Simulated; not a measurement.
# Ge2H4 (singlet): HSE06, B2PLYP, RKS PBE0 over a scan of the distance Ge1–Ge2, cc-pVDZ, part 2 of 3

Gaussian basis; cc-pVDZ, all electrons in the functionals, frozen cores in the correlation of double hybrids and RPA.

## 14. B2PLYP, 2.059 Å

Contents of in.yaml:

```yaml
crystal:
  periodic: [false, false, false]
  atoms:
    - {symbol: Ge, position_ang: [-0.044086, 0.000000, 1.028556]}
    - {symbol: Ge, position_ang: [0.044086, 0.000000, -1.028556]}
    - {symbol: H, position_ang: [0.480033, -1.257455, 1.745329]}
    - {symbol: H, position_ang: [0.480033, 1.257455, 1.745329]}
    - {symbol: H, position_ang: [-0.480033, -1.257455, -1.745329]}
    - {symbol: H, position_ang: [-0.480033, 1.257455, -1.745329]}
basis:
  gaussian: {orbitals: cc-pVDZ}
magnetization: {spin_polarized: true, initial_magnetization: 0}
hamiltonian: {xc: {name: B2PLYP}}
correlation: {electrons: outside_noble_gas}
```

Launch:

```bash
$ dft run in.yaml --threads 1 --pin off --events-out ev --progress --plain --max-ram 2393MiB
```

The program printed, shortened:

```text
Functional definition: B2PLYP
  name "B2PLYP"
  cite "Grimme, J. Chem. Phys. 124, 034108 (2006) doi:10.1063/1.2148954"
  cite "Becke, Phys. Rev. A 38, 3098 (1988) doi:10.1103/PhysRevA.38.3098"
  cite "Lee, Yang & Parr, Phys. Rev. B 37, 785 (1988) doi:10.1103/PhysRevB.37.785"
[...]
826 factors; integrals over basis functions are off by at most 7.9e-4 eV
[...]
mean field -113073.27881918 eV, -4155.3663527836 hartree, gradient 8.6e-6 eV, S^2 0.000000; 2 other end points of the search recorded, 0 dependent functions left out
28 core orbitals not correlated: weight in the atoms' cores, before any rotation towards them, 0.998 or more for the frozen orbitals, at most 0.001 for the correlated occupied ones
reference -113073.27896899 eV, -4155.3663582893 hartree; 6, 6 occupied and 40, 40 virtual orbitals, 826 factors
second order -6.58691750 eV of doubles, -0.00000000 eV of singles
Total energy: -113075.05743672 eV, -4155.4317157727 hartree
```

Wall time 7.5 s (1 thread of Arm Neoverse V1, shared host).

From the report: ⟨S²⟩ of the determinant 0.000 (pure singlet: 0.00).

## 15. B2PLYP, 2.267 Å

Contents of in.yaml:

```yaml
crystal:
  periodic: [false, false, false]
  atoms:
    - {symbol: Ge, position_ang: [-0.048538, 0.000000, 1.132423]}
    - {symbol: Ge, position_ang: [0.048538, 0.000000, -1.132423]}
    - {symbol: H, position_ang: [0.475581, -1.257455, 1.849196]}
    - {symbol: H, position_ang: [0.475581, 1.257455, 1.849196]}
    - {symbol: H, position_ang: [-0.475581, -1.257455, -1.849196]}
    - {symbol: H, position_ang: [-0.475581, 1.257455, -1.849196]}
basis:
  gaussian: {orbitals: cc-pVDZ}
magnetization: {spin_polarized: true, initial_magnetization: 0}
hamiltonian: {xc: {name: B2PLYP}}
correlation: {electrons: outside_noble_gas}
```

Launched as before.

The program printed, shortened:

```text
Functional definition: B2PLYP
  name "B2PLYP"
  cite "Grimme, J. Chem. Phys. 124, 034108 (2006) doi:10.1063/1.2148954"
  cite "Becke, Phys. Rev. A 38, 3098 (1988) doi:10.1103/PhysRevA.38.3098"
  cite "Lee, Yang & Parr, Phys. Rev. B 37, 785 (1988) doi:10.1103/PhysRevB.37.785"
[...]
826 factors; integrals over basis functions are off by at most 8.6e-4 eV
[...]
mean field -113073.77853595 eV, -4155.3847170364 hartree, gradient 1.6e-6 eV, S^2 0.153057; 4 other end points of the search recorded, 0 dependent functions left out
28 core orbitals not correlated: weight in the atoms' cores, before any rotation towards them, 0.999 or more for the frozen orbitals, at most 0.001 for the correlated occupied ones
reference -113073.77868908 eV, -4155.3847226637 hartree; 6, 6 occupied and 40, 40 virtual orbitals, 826 factors
second order -6.45620164 eV of doubles, -0.00000000 eV of singles
Total energy: -113075.52186352 eV, -4155.4487831429 hartree
```

Run time: 13 s. Hardware: 1 thread of Arm Neoverse V1, shared host.

From the report: ⟨S²⟩ of the determinant 0.153 (pure singlet: 0.00).

## 16. B2PLYP, 2.512 Å

Contents of in.yaml:

```yaml
crystal:
  periodic: [false, false, false]
  atoms:
    - {symbol: Ge, position_ang: [-0.053785, 0.000000, 1.254848]}
    - {symbol: Ge, position_ang: [0.053785, 0.000000, -1.254848]}
    - {symbol: H, position_ang: [0.470334, -1.257455, 1.971621]}
    - {symbol: H, position_ang: [0.470334, 1.257455, 1.971621]}
    - {symbol: H, position_ang: [-0.470334, -1.257455, -1.971621]}
    - {symbol: H, position_ang: [-0.470334, 1.257455, -1.971621]}
basis:
  gaussian: {orbitals: cc-pVDZ}
magnetization: {spin_polarized: true, initial_magnetization: 0}
hamiltonian: {xc: {name: B2PLYP}}
correlation: {electrons: outside_noble_gas}
```

Same command.

The program printed, shortened:

```text
Functional definition: B2PLYP
  name "B2PLYP"
  cite "Grimme, J. Chem. Phys. 124, 034108 (2006) doi:10.1063/1.2148954"
  cite "Becke, Phys. Rev. A 38, 3098 (1988) doi:10.1103/PhysRevA.38.3098"
  cite "Lee, Yang & Parr, Phys. Rev. B 37, 785 (1988) doi:10.1103/PhysRevB.37.785"
[...]
826 factors; integrals over basis functions are off by at most 9.2e-4 eV
[...]
mean field -113073.59331021 eV, -4155.3779101158 hartree, gradient 2.4e-6 eV, S^2 0.438020; 5 other end points of the search recorded, 0 dependent functions left out
28 core orbitals not correlated: weight in the atoms' cores, before any rotation towards them, 0.999 or more for the frozen orbitals, at most 0.001 for the correlated occupied ones
reference -113073.59346750 eV, -4155.3779158960 hartree; 6, 6 occupied and 40, 40 virtual orbitals, 826 factors
second order -6.11293958 eV of doubles, -0.00000000 eV of singles
Total energy: -113075.24396118 eV, -4155.4385704202 hartree
```

It took 13 s on 1 thread of Arm Neoverse V1, shared host.

From the report: ⟨S²⟩ of the determinant 0.438 (pure singlet: 0.00).

From 2.267 Å: +26.8 kJ/mol.

## 17. B2PLYP, 2.724 Å

Contents of in.yaml:

```yaml
crystal:
  periodic: [false, false, false]
  atoms:
    - {symbol: Ge, position_ang: [-0.058325, 0.000000, 1.360751]}
    - {symbol: Ge, position_ang: [0.058325, 0.000000, -1.360751]}
    - {symbol: H, position_ang: [0.465794, -1.257455, 2.077524]}
    - {symbol: H, position_ang: [0.465794, 1.257455, 2.077524]}
    - {symbol: H, position_ang: [-0.465794, -1.257455, -2.077524]}
    - {symbol: H, position_ang: [-0.465794, 1.257455, -2.077524]}
basis:
  gaussian: {orbitals: cc-pVDZ}
magnetization: {spin_polarized: true, initial_magnetization: 0}
hamiltonian: {xc: {name: B2PLYP}}
correlation: {electrons: outside_noble_gas}
```

Same command.

The program printed, shortened:

```text
Functional definition: B2PLYP
  name "B2PLYP"
  cite "Grimme, J. Chem. Phys. 124, 034108 (2006) doi:10.1063/1.2148954"
  cite "Becke, Phys. Rev. A 38, 3098 (1988) doi:10.1103/PhysRevA.38.3098"
  cite "Lee, Yang & Parr, Phys. Rev. B 37, 785 (1988) doi:10.1103/PhysRevB.37.785"
[...]
826 factors; integrals over basis functions are off by at most 9.6e-4 eV
[...]
mean field -113073.18326910 eV, -4155.3628413831 hartree, gradient 1.8e-6 eV, S^2 0.564140; 6 other end points of the search recorded, 0 dependent functions left out
28 core orbitals not correlated: weight in the atoms' cores, before any rotation towards them, 0.999 or more for the frozen orbitals, at most 0.001 for the correlated occupied ones
reference -113073.18342954 eV, -4155.3628472792 hartree; 6, 6 occupied and 40, 40 virtual orbitals, 826 factors
second order -5.97566877 eV of doubles, -0.00000000 eV of singles
Total energy: -113074.79686011 eV, -4155.4221397590 hartree
```

It took 16 s on 1 thread of Arm Neoverse V1, shared host.

From the report: ⟨S²⟩ of the determinant 0.564 (pure singlet: 0.00). The determinant is far from a pure spin state, so its energy mixes those of several spin states (harmless only where they are near-degenerate, as at dissociation).

From 2.267 Å: +70.0 kJ/mol.

## 18. B2PLYP, 3.197 Å

Contents of in.yaml:

```yaml
crystal:
  periodic: [false, false, false]
  atoms:
    - {symbol: Ge, position_ang: [-0.068452, 0.000000, 1.597034]}
    - {symbol: Ge, position_ang: [0.068452, 0.000000, -1.597034]}
    - {symbol: H, position_ang: [0.455667, -1.257455, 2.313807]}
    - {symbol: H, position_ang: [0.455667, 1.257455, 2.313807]}
    - {symbol: H, position_ang: [-0.455667, -1.257455, -2.313807]}
    - {symbol: H, position_ang: [-0.455667, 1.257455, -2.313807]}
basis:
  gaussian: {orbitals: cc-pVDZ}
magnetization: {spin_polarized: true, initial_magnetization: 0}
hamiltonian: {xc: {name: B2PLYP}}
correlation: {electrons: outside_noble_gas}
```

Same command.

The program printed, shortened:

```text
Functional definition: B2PLYP
  name "B2PLYP"
  cite "Grimme, J. Chem. Phys. 124, 034108 (2006) doi:10.1063/1.2148954"
  cite "Becke, Phys. Rev. A 38, 3098 (1988) doi:10.1103/PhysRevA.38.3098"
  cite "Lee, Yang & Parr, Phys. Rev. B 37, 785 (1988) doi:10.1103/PhysRevB.37.785"
[...]
826 factors; integrals over basis functions are off by at most 1.0e-3 eV
[...]
mean field -113072.23403386 eV, -4155.3279576313 hartree, gradient 1.7e-6 eV, S^2 0.560716; 6 other end points of the search recorded, 0 dependent functions left out
28 core orbitals not correlated: weight in the atoms' cores, before any rotation towards them, 0.999 or more for the frozen orbitals, at most 0.001 for the correlated occupied ones
reference -113072.23419988 eV, -4155.3279637325 hartree; 6, 6 occupied and 40, 40 virtual orbitals, 826 factors
second order -5.81709193 eV of doubles, -0.00000000 eV of singles
Total energy: -113073.80481470 eV, -4155.3856827626 hartree
```

Run time: 17 s. Hardware: 1 thread of Arm Neoverse V1, shared host.

From the report: ⟨S²⟩ of the determinant 0.561 (pure singlet: 0.00). The determinant is far from a pure spin state, so its energy mixes those of several spin states (harmless only where they are near-degenerate, as at dissociation).

From 2.267 Å: +165.7 kJ/mol.

## 19. B2PLYP, 3.589 Å

Contents of in.yaml:

```yaml
crystal:
  periodic: [false, false, false]
  atoms:
    - {symbol: Ge, position_ang: [-0.076845, 0.000000, 1.792854]}
    - {symbol: Ge, position_ang: [0.076845, 0.000000, -1.792854]}
    - {symbol: H, position_ang: [0.447274, -1.257455, 2.509627]}
    - {symbol: H, position_ang: [0.447274, 1.257455, 2.509627]}
    - {symbol: H, position_ang: [-0.447274, -1.257455, -2.509627]}
    - {symbol: H, position_ang: [-0.447274, 1.257455, -2.509627]}
basis:
  gaussian: {orbitals: cc-pVDZ}
magnetization: {spin_polarized: true, initial_magnetization: 0}
hamiltonian: {xc: {name: B2PLYP}}
correlation: {electrons: outside_noble_gas}
```

Same command.

The program printed, shortened:

```text
Functional definition: B2PLYP
  name "B2PLYP"
  cite "Grimme, J. Chem. Phys. 124, 034108 (2006) doi:10.1063/1.2148954"
  cite "Becke, Phys. Rev. A 38, 3098 (1988) doi:10.1103/PhysRevA.38.3098"
  cite "Lee, Yang & Parr, Phys. Rev. B 37, 785 (1988) doi:10.1103/PhysRevB.37.785"
[...]
826 factors; integrals over basis functions are off by at most 1.1e-3 eV
[...]
mean field -113071.83493853 eV, -4155.3132911484 hartree, gradient 2.7e-6 eV, S^2 0.432214; 7 other end points of the search recorded, 0 dependent functions left out
28 core orbitals not correlated: weight in the atoms' cores, before any rotation towards them, 0.999 or more for the frozen orbitals, at most 0.001 for the correlated occupied ones
reference -113071.83510810 eV, -4155.3132973801 hartree; 6, 6 occupied and 40, 40 virtual orbitals, 826 factors
second order -5.61226818 eV of doubles, -0.00000000 eV of singles
Total energy: -113073.35042051 eV, -4155.3689840840 hartree
```

Run time: 15 s. Hardware: 1 thread of Arm Neoverse V1, shared host.

From the report: ⟨S²⟩ of the determinant 0.432 (pure singlet: 0.00).

From 2.267 Å: +209.5 kJ/mol.

## 20. B2PLYP, 4.160 Å

Contents of in.yaml:

```yaml
crystal:
  periodic: [false, false, false]
  atoms:
    - {symbol: Ge, position_ang: [-0.089071, 0.000000, 2.078092]}
    - {symbol: Ge, position_ang: [0.089071, 0.000000, -2.078092]}
    - {symbol: H, position_ang: [0.435048, -1.257455, 2.794865]}
    - {symbol: H, position_ang: [0.435048, 1.257455, 2.794865]}
    - {symbol: H, position_ang: [-0.435048, -1.257455, -2.794865]}
    - {symbol: H, position_ang: [-0.435048, 1.257455, -2.794865]}
basis:
  gaussian: {orbitals: cc-pVDZ}
magnetization: {spin_polarized: true, initial_magnetization: 0}
hamiltonian: {xc: {name: B2PLYP}}
correlation: {electrons: outside_noble_gas}
```

Same command.

The program printed, shortened:

```text
Functional definition: B2PLYP
  name "B2PLYP"
  cite "Grimme, J. Chem. Phys. 124, 034108 (2006) doi:10.1063/1.2148954"
  cite "Becke, Phys. Rev. A 38, 3098 (1988) doi:10.1103/PhysRevA.38.3098"
  cite "Lee, Yang & Parr, Phys. Rev. B 37, 785 (1988) doi:10.1103/PhysRevB.37.785"
[...]
826 factors; integrals over basis functions are off by at most 1.1e-3 eV
[...]
mean field -113071.66253412 eV, -4155.3069554032 hartree, gradient 2.5e-6 eV, S^2 0.333380; 6 other end points of the search recorded, 0 dependent functions left out
28 core orbitals not correlated: weight in the atoms' cores, before any rotation towards them, 0.999 or more for the frozen orbitals, at most 0.001 for the correlated occupied ones
reference -113071.66270892 eV, -4155.3069618269 hartree; 6, 6 occupied and 40, 40 virtual orbitals, 826 factors
second order -5.52019773 eV of doubles, -0.00000000 eV of singles
Total energy: -113073.15316230 eV, -4155.3617349786 hartree
```

It took 19 s on 1 thread of Arm Neoverse V1, shared host.

From the report: ⟨S²⟩ of the determinant 0.333 (pure singlet: 0.00).

From 2.267 Å: +228.5 kJ/mol.

## 21. B2PLYP, 5.050 Å

Contents of in.yaml:

```yaml
crystal:
  periodic: [false, false, false]
  atoms:
    - {symbol: Ge, position_ang: [-0.108127, 0.000000, 2.522684]}
    - {symbol: Ge, position_ang: [0.108127, 0.000000, -2.522684]}
    - {symbol: H, position_ang: [0.415992, -1.257455, 3.239457]}
    - {symbol: H, position_ang: [0.415992, 1.257455, 3.239457]}
    - {symbol: H, position_ang: [-0.415992, -1.257455, -3.239457]}
    - {symbol: H, position_ang: [-0.415992, 1.257455, -3.239457]}
basis:
  gaussian: {orbitals: cc-pVDZ}
magnetization: {spin_polarized: true, initial_magnetization: 0}
hamiltonian: {xc: {name: B2PLYP}}
correlation: {electrons: outside_noble_gas}
```

Launched as before.

The program printed, shortened:

```text
Functional definition: B2PLYP
  name "B2PLYP"
  cite "Grimme, J. Chem. Phys. 124, 034108 (2006) doi:10.1063/1.2148954"
  cite "Becke, Phys. Rev. A 38, 3098 (1988) doi:10.1103/PhysRevA.38.3098"
  cite "Lee, Yang & Parr, Phys. Rev. B 37, 785 (1988) doi:10.1103/PhysRevB.37.785"
[...]
826 factors; integrals over basis functions are off by at most 1.1e-3 eV
[...]
mean field -113071.60521956 eV, -4155.3048491321 hartree, gradient 3.8e-6 eV, S^2 0.310432; 7 other end points of the search recorded, 0 dependent functions left out
28 core orbitals not correlated: weight in the atoms' cores, before any rotation towards them, 0.999 or more for the frozen orbitals, at most 0.001 for the correlated occupied ones
reference -113071.60540538 eV, -4155.3048559608 hartree; 6, 6 occupied and 40, 40 virtual orbitals, 826 factors
second order -5.48383482 eV of doubles, -0.00000000 eV of singles
Total energy: -113073.08604078 eV, -4155.3592683082 hartree
```

It took 20 s on 1 thread of Arm Neoverse V1, shared host.

From the report: ⟨S²⟩ of the determinant 0.310 (pure singlet: 0.00).

From 2.267 Å: +235.0 kJ/mol.

## 22. B2PLYP, 6.106 Å

Contents of in.yaml:

```yaml
crystal:
  periodic: [false, false, false]
  atoms:
    - {symbol: Ge, position_ang: [-0.130738, 0.000000, 3.050199]}
    - {symbol: Ge, position_ang: [0.130738, 0.000000, -3.050199]}
    - {symbol: H, position_ang: [0.393381, -1.257455, 3.766972]}
    - {symbol: H, position_ang: [0.393381, 1.257455, 3.766972]}
    - {symbol: H, position_ang: [-0.393381, -1.257455, -3.766972]}
    - {symbol: H, position_ang: [-0.393381, 1.257455, -3.766972]}
basis:
  gaussian: {orbitals: cc-pVDZ}
magnetization: {spin_polarized: true, initial_magnetization: 0}
hamiltonian: {xc: {name: B2PLYP}}
correlation: {electrons: outside_noble_gas}
```

The command is unchanged.

The program printed, shortened:

```text
Functional definition: B2PLYP
  name "B2PLYP"
  cite "Grimme, J. Chem. Phys. 124, 034108 (2006) doi:10.1063/1.2148954"
  cite "Becke, Phys. Rev. A 38, 3098 (1988) doi:10.1103/PhysRevA.38.3098"
  cite "Lee, Yang & Parr, Phys. Rev. B 37, 785 (1988) doi:10.1103/PhysRevB.37.785"
[...]
826 factors; integrals over basis functions are off by at most 1.1e-3 eV
[...]
mean field -113071.59069122 eV, -4155.3043152253 hartree, gradient 5.3e-6 eV, S^2 0.318974; 7 other end points of the search recorded, 0 dependent functions left out
28 core orbitals not correlated: weight in the atoms' cores, before any rotation towards them, 0.999 or more for the frozen orbitals, at most 0.001 for the correlated occupied ones
reference -113071.59088558 eV, -4155.3043223682 hartree; 6, 6 occupied and 40, 40 virtual orbitals, 826 factors
second order -5.46719733 eV of doubles, -0.00000000 eV of singles
Total energy: -113073.06702886 eV, -4155.3585696331 hartree
```

Run time: 17 s. Hardware: 1 thread of Arm Neoverse V1, shared host.

From the report: ⟨S²⟩ of the determinant 0.319 (pure singlet: 0.00).

From 2.267 Å: +236.9 kJ/mol.

## 23. B2PLYP, 7.797 Å

Contents of in.yaml:

```yaml
crystal:
  periodic: [false, false, false]
  atoms:
    - {symbol: Ge, position_ang: [-0.166945, 0.000000, 3.894924]}
    - {symbol: Ge, position_ang: [0.166945, 0.000000, -3.894924]}
    - {symbol: H, position_ang: [0.357174, -1.257455, 4.611697]}
    - {symbol: H, position_ang: [0.357174, 1.257455, 4.611697]}
    - {symbol: H, position_ang: [-0.357174, -1.257455, -4.611697]}
    - {symbol: H, position_ang: [-0.357174, 1.257455, -4.611697]}
basis:
  gaussian: {orbitals: cc-pVDZ}
magnetization: {spin_polarized: true, initial_magnetization: 0}
hamiltonian: {xc: {name: B2PLYP}}
correlation: {electrons: outside_noble_gas}
```

The command is unchanged.

The program printed, shortened:

```text
Functional definition: B2PLYP
  name "B2PLYP"
  cite "Grimme, J. Chem. Phys. 124, 034108 (2006) doi:10.1063/1.2148954"
  cite "Becke, Phys. Rev. A 38, 3098 (1988) doi:10.1103/PhysRevA.38.3098"
  cite "Lee, Yang & Parr, Phys. Rev. B 37, 785 (1988) doi:10.1103/PhysRevB.37.785"
[...]
826 factors; integrals over basis functions are off by at most 1.1e-3 eV
[...]
mean field -113071.58600954 eV, -4155.3041431770 hartree, gradient 1.4e-6 eV, S^2 0.326676; 7 other end points of the search recorded, 0 dependent functions left out
28 core orbitals not correlated: weight in the atoms' cores, before any rotation towards them, 0.999 or more for the frozen orbitals, at most 0.001 for the correlated occupied ones
reference -113071.58622080 eV, -4155.3041509405 hartree; 6, 6 occupied and 40, 40 virtual orbitals, 826 factors
second order -5.45955014 eV of doubles, -0.00000000 eV of singles
Total energy: -113073.06029934 eV, -4155.3583223275 hartree
```

It took 17 s on 1 thread of Arm Neoverse V1, shared host.

From the report: ⟨S²⟩ of the determinant 0.327 (pure singlet: 0.00).

From 2.267 Å: +237.5 kJ/mol.

## 24. RKS PBE0, 2.059 Å

Contents of in.yaml:

```yaml
crystal:
  periodic: [false, false, false]
  atoms:
    - {symbol: Ge, position_ang: [-0.044086, 0.000000, 1.028556]}
    - {symbol: Ge, position_ang: [0.044086, 0.000000, -1.028556]}
    - {symbol: H, position_ang: [0.480033, -1.257455, 1.745329]}
    - {symbol: H, position_ang: [0.480033, 1.257455, 1.745329]}
    - {symbol: H, position_ang: [-0.480033, -1.257455, -1.745329]}
    - {symbol: H, position_ang: [-0.480033, 1.257455, -1.745329]}
basis:
  gaussian: {orbitals: cc-pVDZ}
hamiltonian: {xc: {name: PBE0}}
```

Launched as before.

The program printed, shortened:

```text
Functional definition: PBE0
  name "PBE0"
  cite "Adamo & Barone, J. Chem. Phys. 110, 6158 (1999) doi:10.1063/1.478522"
  cite "Perdew, Burke & Ernzerhof, Phys. Rev. Lett. 77, 3865 (1996) doi:10.1103/PhysRevLett.77.3865"
  parent pbe
[...]
826 factors; integrals over basis functions are off by at most 7.9e-4 eV
[...]
mean field -113083.85827375 eV, -4155.7551405681 hartree, gradient 4.3e-5 eV, S^2 0.000000; 0 other end points of the search recorded, 0 dependent functions left out
reference -113083.85829923 eV, -4155.7551415047 hartree; 34, 34 occupied and 40, 40 virtual orbitals, 826 factors
Total energy: -113083.85829923 eV, -4155.7551415047 hartree
```

Wall time 2.8 s (1 thread of Arm Neoverse V1, shared host).

## 25. RKS PBE0, 2.267 Å

Contents of in.yaml:

```yaml
crystal:
  periodic: [false, false, false]
  atoms:
    - {symbol: Ge, position_ang: [-0.048538, 0.000000, 1.132423]}
    - {symbol: Ge, position_ang: [0.048538, 0.000000, -1.132423]}
    - {symbol: H, position_ang: [0.475581, -1.257455, 1.849196]}
    - {symbol: H, position_ang: [0.475581, 1.257455, 1.849196]}
    - {symbol: H, position_ang: [-0.475581, -1.257455, -1.849196]}
    - {symbol: H, position_ang: [-0.475581, 1.257455, -1.849196]}
basis:
  gaussian: {orbitals: cc-pVDZ}
hamiltonian: {xc: {name: PBE0}}
```

Launched as before.

The program printed, shortened:

```text
Functional definition: PBE0
  name "PBE0"
  cite "Adamo & Barone, J. Chem. Phys. 110, 6158 (1999) doi:10.1063/1.478522"
  cite "Perdew, Burke & Ernzerhof, Phys. Rev. Lett. 77, 3865 (1996) doi:10.1103/PhysRevLett.77.3865"
  parent pbe
[...]
826 factors; integrals over basis functions are off by at most 8.6e-4 eV
[...]
mean field -113084.29847573 eV, -4155.7713176924 hartree, gradient 3.1e-5 eV, S^2 0.000000; 0 other end points of the search recorded, 0 dependent functions left out
reference -113084.29850175 eV, -4155.7713186488 hartree; 34, 34 occupied and 40, 40 virtual orbitals, 826 factors
Total energy: -113084.29850175 eV, -4155.7713186488 hartree
```

Run time: 2.7 s. Hardware: 1 thread of Arm Neoverse V1, shared host.

## 26. RKS PBE0, 2.512 Å

Contents of in.yaml:

```yaml
crystal:
  periodic: [false, false, false]
  atoms:
    - {symbol: Ge, position_ang: [-0.053785, 0.000000, 1.254848]}
    - {symbol: Ge, position_ang: [0.053785, 0.000000, -1.254848]}
    - {symbol: H, position_ang: [0.470334, -1.257455, 1.971621]}
    - {symbol: H, position_ang: [0.470334, 1.257455, 1.971621]}
    - {symbol: H, position_ang: [-0.470334, -1.257455, -1.971621]}
    - {symbol: H, position_ang: [-0.470334, 1.257455, -1.971621]}
basis:
  gaussian: {orbitals: cc-pVDZ}
hamiltonian: {xc: {name: PBE0}}
```

Launched as before.

The program printed, shortened:

```text
Functional definition: PBE0
  name "PBE0"
  cite "Adamo & Barone, J. Chem. Phys. 110, 6158 (1999) doi:10.1063/1.478522"
  cite "Perdew, Burke & Ernzerhof, Phys. Rev. Lett. 77, 3865 (1996) doi:10.1103/PhysRevLett.77.3865"
  parent pbe
[...]
826 factors; integrals over basis functions are off by at most 9.2e-4 eV
[...]
mean field -113083.99412284 eV, -4155.7601329300 hartree, gradient 4.7e-5 eV, S^2 0.000000; 0 other end points of the search recorded, 0 dependent functions left out
reference -113083.99414950 eV, -4155.7601339100 hartree; 34, 34 occupied and 40, 40 virtual orbitals, 826 factors
Total energy: -113083.99414950 eV, -4155.7601339100 hartree
```

It took 2.8 s on 1 thread of Arm Neoverse V1, shared host.

From 2.267 Å: +29.4 kJ/mol.

[end of part 2 of 3]
